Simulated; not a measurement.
# TePb2S (R-3m): reference runs

How does TePb2S come out in PBE? The cell is run as given and disturbed.

All numbers are computed with an electronic-structure code; they aren't measurements. Logs are shortened: lines on timing, memory, paths and dates and some standing lists are left out, and cuts for length are marked.

### 1 The crystal as given

The structure is trigonal, space group R-3m (No. 166). The conventional cell has a = 4.444 Å, b = 4.444 Å, c = 21.780 Å, α = 90.00°, β = 90.00°, γ = 120.00°. Pb (site symmetry 3m) has 3 S at 3.04 Å and 3 Te at 3.25 Å as nearest neighbours. Te (site symmetry -3m) is surrounded by 6 Pb at 3.25 Å. S (site symmetry -3m) is surrounded by 6 Pb at 3.04 Å.

The cell comes from a database or a generator and needn't be the stable form of this composition.

### 2 Single point, PBE

input.yaml

```yaml
crystal:
  lattice:
    - [2.2219760738, 1.2828584843, 7.2598916063]
    - [-2.2219760738, 1.2828584843, 7.2598916063]
    - [0.0, -2.5657169687, 7.2598916063]
  atoms:
    - { symbol: Pb, position: [0.258288, 0.258288, 0.258288] }
    - { symbol: Pb, position: [0.741712, 0.741712, 0.741712] }
    - { symbol: Te, position: [0.5, 0.5, 0.5] }
    - { symbol: S, position: [0.0, 0.0, 0.0] }
hamiltonian:
  xc: pbe
  pseudopotentials: { kind: paw }
kpoints:
  mp_grid: { grid: [7, 7, 7] }
scf:
  occupations: { method: fermi_dirac, width: 0.05 }
output:
  forces: true
  stress: true
  eigenvalues: true
```

Potentials or basis: built-in PAW.

The run is started by

```sh
> dft run input.yaml --threads 2 --pin off --max-ram 5120MiB --backend cpu --events-out ev --progress --plain --runs-dir out
```

The program printed:

```text
Warning: RAYON_NUM_THREADS=2 ignored (pool sized by the plan → 2); use --threads N
basis.fft_grid_basis auto: the FFT boxes are laid along the combinations [[1, 0, -1], [0, 1, -1], [0, 0, 1]] of the cell's own vectors, 4.444, 4.444 and 7.700 Å long. The dense box has 30×30×54 points. Along the cell's own vectors, as sized, it would have 54×54×54, 3.24 times as many. Of the 12 symmetry operations that the crystal satisfies within crystal.symmetry.tolerance (time reversal apart; of a slab, those that keep its plane) the dense box along the cell's own vectors carries 12, and the one as laid loses 8 of those. basis.fft_grid_basis: typed keeps the cell's own vectors: state it where this run's energies or levels are differenced outside the engine with another run's, or held beside a run that keeps those vectors.
Engine: dft, x86_64-unknown-linux-gnu
Pseudopotentials: kind: paw
Pseudopotential: Pb, paw, valence charge 14, recommended cutoff 420 eV (normal), Pb.paw
Pseudopotential: Te, paw, valence charge 16, recommended cutoff 420 eV (normal), Te.paw
Pseudopotential: S, paw, valence charge 6, recommended cutoff 420 eV (normal), S.paw
Functional definition: PBE
  parameter kappa = 0.804
  parameter beta = 0.06672455060314922
  exchange = pbe_x(kappa = kappa, mu = beta*pi^2/3)
  correlation = pbe_c(beta = beta)
Crystal: 4 atoms, lattice volume = 124.165 Å³
Basis set: ecut = 420 eV, 2437 PW (Γ), FFT grids on a1−a3, a2−a3, a3, exchange–correlation on 60×60×108 points (8 copies of the dense FFT grid, shifted against one another)
Bands: 30, of which v1, the nominal top of the filled ones, is band 25 counted from 1 (24 counted from 0)
Symmetry: 12 space group operations
Space group: R-3m (ITA 166), of the structure as read, at distance tolerance 5.0e-5 Å
k-points: 44 of 343
Non-local potential: Pb, projectors of the file, l = 0: 2, l = 1: 2, l = 2: 2, l = 3: 2
Non-local potential: Te, projectors of the file, l = 0: 2, l = 1: 2, l = 2: 2, l = 3: 2
Non-local potential: S, projectors of the file, l = 0: 2, l = 1: 2, l = 2: 2
PAW form: soft (Blöchl's): semilocal exchange-correlation on the pseudo side does not see the compensation charge
PAW one-centre angular grid: Pb, 590 points (default); XC on 64 Gauss nodes
PAW one-centre angular grid: Te, 590 points (default); XC on 64 Gauss nodes
PAW one-centre angular grid: S, 110 points (default); XC on 64 Gauss nodes
Initial density: superposition of atomic densities (neutral atoms: chi_scale 0, normalization atom), corrected by the library's trained network
Initial wavefunctions: pseudopotential atomic-orbital guess
Functional: x = pbe(κ = 0.804, μ = 0.2195149727645171), c = pbe(β = 0.06672455060314922)
SCF iter   1: F=—  HF=-31696.672559 eV  |F-HF|=—  |Δ(HF+E_count)|=         —  Δρ=9.91e-4  dr2=2.90e-3  ethr=1.77e-3  ⟨swp⟩=7.9  Hψ=6186  notcnv=0
preconditioner: auto → Resta (q_TF=auto, 2.345 Å⁻¹)  ε∞=3.3  [insulator: Δε(μ)=0.748 eV  Ē_g=13.874 eV  σ=0.050 eV  W_gap=1.00  n_scr=28 (ndim 8)  ℏωp=21.1 eV  f_vac=0.007  D(μ)=0.00/eV (n_scr^D=0)  ε∞_Penn≈3.3]
SCF iter   2: F=—  HF=-31696.669428 eV  |F-HF|=—  |Δ(HF+E_count)|=   3.13e-3  Δρ=4.45e-4  dr2=1.77e-4  ethr=5.79e-6  ⟨swp⟩=2.1  Hψ=2628  notcnv=0  defer=1
SCF iter   3: F=—  HF=-31696.669499 eV  |F-HF|=—  |Δ(HF+E_count)|=   7.06e-5  Δρ=2.29e-4  dr2=4.87e-5  ethr=3.53e-7  ⟨swp⟩=2.9  Hψ=2370  notcnv=0  defer=1
SCF iter   4: F=—  HF=-31696.669551 eV  |F-HF|=—  |Δ(HF+E_count)|=   5.17e-5  Δρ=8.22e-5  dr2=7.01e-6  ethr=9.75e-8  ⟨swp⟩=2.0  Hψ=1719  notcnv=0  defer=1
SCF iter   5: F=—  HF=-31696.669558 eV  |F-HF|=—  |Δ(HF+E_count)|=   6.97e-6  Δρ=2.15e-5  dr2=7.38e-7  ethr=1.40e-8  ⟨swp⟩=2.0  Hψ=1750  notcnv=0  defer=1
SCF iter   6: F=-31696.669558 eV  HF=-31696.669558 eV  |F-HF|=2.85e-8  |Δ(HF+E_count)|=   7.24e-7  Δρ=4.53e-6  dr2=3.90e-8  ethr=2.00e-10  ⟨swp⟩=7.8  Hψ=6677  notcnv=0
SCF 1 converged in 6 iterations: F = -31696.669558 eV  dr2 = 3.90e-8
SCF converged after 6 iterations
Free energy (F): -31696.669558 eV
Harris-Foulkes:  -31696.669558 eV  (|F-HF|=2.85e-8)
Internal energy: -31696.669553 eV  (E = F + TS)
E sigma→0 (E₀):  -31696.669556 eV
Entropy (-TS):   -0.000005 eV (-0.001 meV/atom)
Fermi energy:    8.321958 eV
--- Per-component energies (eV) ---
  E_band       = -395.705186
  E_kinetic    = 859.361517
  E_local      = -3762.493196  (includes V_loc(G=0)·N_el)
  E_nonlocal   = 418.295206
  E_hartree    = 1796.422412
  E_xc         = -662.962936
  E_vxc        = -456.078075  (∫ρ·V_xc dr)
  E_paw        = -26069.858027  (= ΣΔE_a)
  E_vpaw       = -1047.631398  (= ΣTr[D̂ρ^β])
  E_aug_tail   = -0.000091  (compensation charges beyond the density's cutoff)
  E_ewald      = -4275.434438
  E_smearing   = -0.000005  (= −TS)
  E_closure    = -0.000000  (closes the sum)
  Σ components = -31696.669558   (vs F -31696.669558, Δ=0.00e0)
--- Forces (eV/Å), atoms counted from 1 ---
  atom   1  Pb     0.00000000    -0.00000000     0.03157218
  atom   2  Pb     0.00000000     0.00000000    -0.03157218
  atom   3  Te    -0.00000000     0.00000000     0.00000000
  atom   4  S      0.00000000     0.00000000    -0.00000000
  max |Σ_I F_I| component: 6.94e-18 eV/Å
--- Stress (GPa, compression-positive) ---
       -0.045506       0.000000      -0.000000
        0.000000      -0.045506      -0.000000
        0.000000      -0.000000      -0.005299
  P = ⅓ Tr σ = -0.0321 GPa (-0.321 kbar)
--- Band table (eV; the first three rows and the last of 44) ---
  k-point 0: bands = ["-28.0521", "-28.0494", "-28.0494", "-28.0280", "-28.0280", "-8.7503", "-8.7503", "-8.7395", "-8.7395", "-8.7355", "-8.7350", "-8.7288", "-8.7288", "-8.7069", "-8.7069", "-4.6717", "-2.9823", "-0.4439", "2.0202", "6.0621", "6.0621", "6.4332", "7.3137", "7.3137", "7.9580", "8.7060", "9.6553", "9.6553", "12.5039", "12.5039"]
  k-point 1: bands = ["-28.0520", "-28.0494", "-28.0494", "-28.0280", "-28.0278", "-8.7585", "-8.7459", "-8.7419", "-8.7381", "-8.7342", "-8.7310", "-8.7305", "-8.7257", "-8.7110", "-8.7070", "-4.5425", "-2.8863", "-0.3051", "1.6200", "5.5924", "5.9093", "6.3339", "6.9876", "7.0290", "7.2075", "9.5588", "10.1125", "10.9877", "11.2646", "12.1750"]
  k-point 2: bands = ["-28.0518", "-28.0496", "-28.0494", "-28.0279", "-28.0274", "-8.7769", "-8.7489", "-8.7424", "-8.7414", "-8.7315", "-8.7269", "-8.7234", "-8.7166", "-8.7143", "-8.7062", "-4.2047", "-2.6407", "-0.0537", "0.8741", "4.3491", "5.6023", "6.0825", "6.4841", "6.5780", "7.2086", "9.6509", "10.6719", "10.8935", "11.6811", "11.9068"]
  k-point 43: bands = ["-28.0520", "-28.0494", "-28.0494", "-28.0280", "-28.0278", "-8.7545", "-8.7443", "-8.7440", "-8.7374", "-8.7330", "-8.7320", "-8.7291", "-8.7273", "-8.7120", "-8.7104", "-4.4141", "-3.2316", "0.4354", "1.0989", "5.4625", "5.8102", "6.2245", "7.2163", "7.2459", "7.5691", "9.3128", "10.0227", "10.1470", "11.7501", "11.8728"]
```

Wall time 5.2 s (2 threads of Intel Xeon at 2.70GHz, shared host); peak memory 0.49 GiB.

Results:

```
Free energy            : -31696.6696 eV
Pressure               : 0.0 GPa
Largest force          : 0.032 eV/Å
Band gap on the k mesh : 0.75 eV, direct
```

Forces in eV/Å, atoms in the order of the input:
```
Pb   0.000  0.000  0.032
Pb   0.000  0.000 -0.032
Te   0.000  0.000  0.000
S    0.000  0.000  0.000
```

Caveat: odd divisions of the mesh miss points on the zone boundary, where band edges often lie, so the gap on the mesh can be too wide; spin-orbit coupling is left out, which as a rule narrows the gap of such compounds by several tenths of an eV. A k mesh can miss the band edges.

### 3 Single point, PBE (atoms moved at random, drawn with an rms of 0.05 Å)

input.yaml

```yaml
crystal:
  lattice:
    - [2.2219760738, 1.2828584843, 7.2598916063]
    - [-2.2219760738, 1.2828584843, 7.2598916063]
    - [0.0, -2.5657169687, 7.2598916063]
  atoms:
    - { symbol: Pb, position: [0.254769, 0.281098, 0.240075] }
    - { symbol: Pb, position: [0.746124, 0.750615, 0.726042] }
    - { symbol: Te, position: [0.507773, 0.509921, 0.484378] }
    - { symbol: S, position: [0.002364, 0.001259, -0.00713] }
hamiltonian:
  xc: pbe
  pseudopotentials: { kind: paw }
kpoints:
  mp_grid: { grid: [7, 7, 7] }
scf:
  occupations: { method: fermi_dirac, width: 0.05 }
output:
  forces: true
  stress: true
  eigenvalues: true
  write_density: true
  write_potential: true
  elf: true
  volumetric_format: npy
```

Potentials or basis: built-in PAW.

The run is started by

```sh
> dft run input.yaml --threads 2 --pin off --max-ram 5120MiB --backend cpu --events-out ev --progress --plain --runs-dir out
```

It took 33 s on 2 threads of Intel Xeon at 2.70GHz, shared host; peak memory 0.75 GiB.

Results (log left out):

* Free energy: -31696.6644 eV
* Pressure: 0.0 GPa
* Largest force: 0.142 eV/Å
* Band gap on the k mesh: 0.76 eV, direct

Forces in eV/Å, atoms in the order of the input:
```
Pb   0.058 -0.010 -0.044
Pb  -0.045  0.019  0.064
Te  -0.002 -0.073 -0.121
S   -0.011  0.064  0.102
```

Levels at points of the mesh, in eV from the valence-band top:
```csv
k point,band 21,band 22,band 23,band 24,band 25,band 26,band 27,band 28,band 29,band 30
"(0.00, 0.00, 0.00)",-1.89,-1.52,-0.63,-0.57,0.00,0.76,1.70,1.72,4.56,4.56
```

Caveat: odd divisions of the mesh miss points on the zone boundary, where band edges often lie, so the gap on the mesh can be too wide; spin-orbit coupling is left out, which as a rule narrows the gap of such compounds by several tenths of an eV.
